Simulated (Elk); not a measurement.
# Co: responses from an all-electron ground state

Computed with Elk 11.2.3 (patched build) (DFT LDA, all-electron APW+lo, scalar-relativistic unless said, unless a step's input says otherwise).

### 1 The starting structure

The structure is hexagonal, space group P6_3/mmc (No. 194). The conventional cell has a = 2.507 Å, b = 2.507 Å, c = 4.070 Å, α = 90.00°, β = 90.00°, γ = 120.00°. Around Co (site symmetry -6m2) lie 12 Co at 2.50 to 2.51 Å.

Structure file:

```cif
data_structure
_symmetry_space_group_name_H-M 'P 1'
_symmetry_Int_Tables_number 1
_cell_length_a 2.5074
_cell_length_b 2.5074
_cell_length_c 4.0699
_cell_angle_alpha 90.000
_cell_angle_beta 90.000
_cell_angle_gamma 120.000
_cell_volume 22.16
loop_
_atom_site_label
_atom_site_type_symbol
_atom_site_fract_x
_atom_site_fract_y
_atom_site_fract_z
_atom_site_occupancy
Co1 Co 0.33333 0.66667 0.25000 1
Co2 Co 0.66667 0.33333 0.75000 1
```

Cartesian axes are those of the input's lattice vectors. The structure comes from a database and needn't be the usual phase.

### 2 Reference run, ground state, Elk

File elk.in:

```
tasks
  0

xctype
  3

spinpol
  .true.

reducebf
  0.5

rgkmax
  7.5

gmaxvr
  14.0

lmaxapw
  9

lmaxo
  7

lmaxi
  2

nrmtscf
  1.5

lradstp
  4

nempty
  5

epspot
  1e-06

epsengy
  0.0001

maxscl
  150

swidth
  0.001

sppath
  './'

avec
  4.73829928485 0.00000000000 0.00000000000
  -2.36914964242 4.10348755141 0.00000000000
  0.00000000000 0.00000000000 7.69099635461

atoms
  1
  'Co.in'
  2
  0.333333333333 0.666666666667 0.250000000000   0.000 0.000 -0.500
  0.666666666667 0.333333333333 0.750000000000   0.000 0.000 -0.500

ngridk
  12 12 8
```

The species files are Elk's own, with muffin-tin radii of Co 2.17 bohr.

Started as:

```
$ OMP_NUM_THREADS=2 elk
```

What time and memory should one allow on 2 threads of Arm Neoverse N1, shared host?

About 86 s, with a peak of 0.07 GiB.
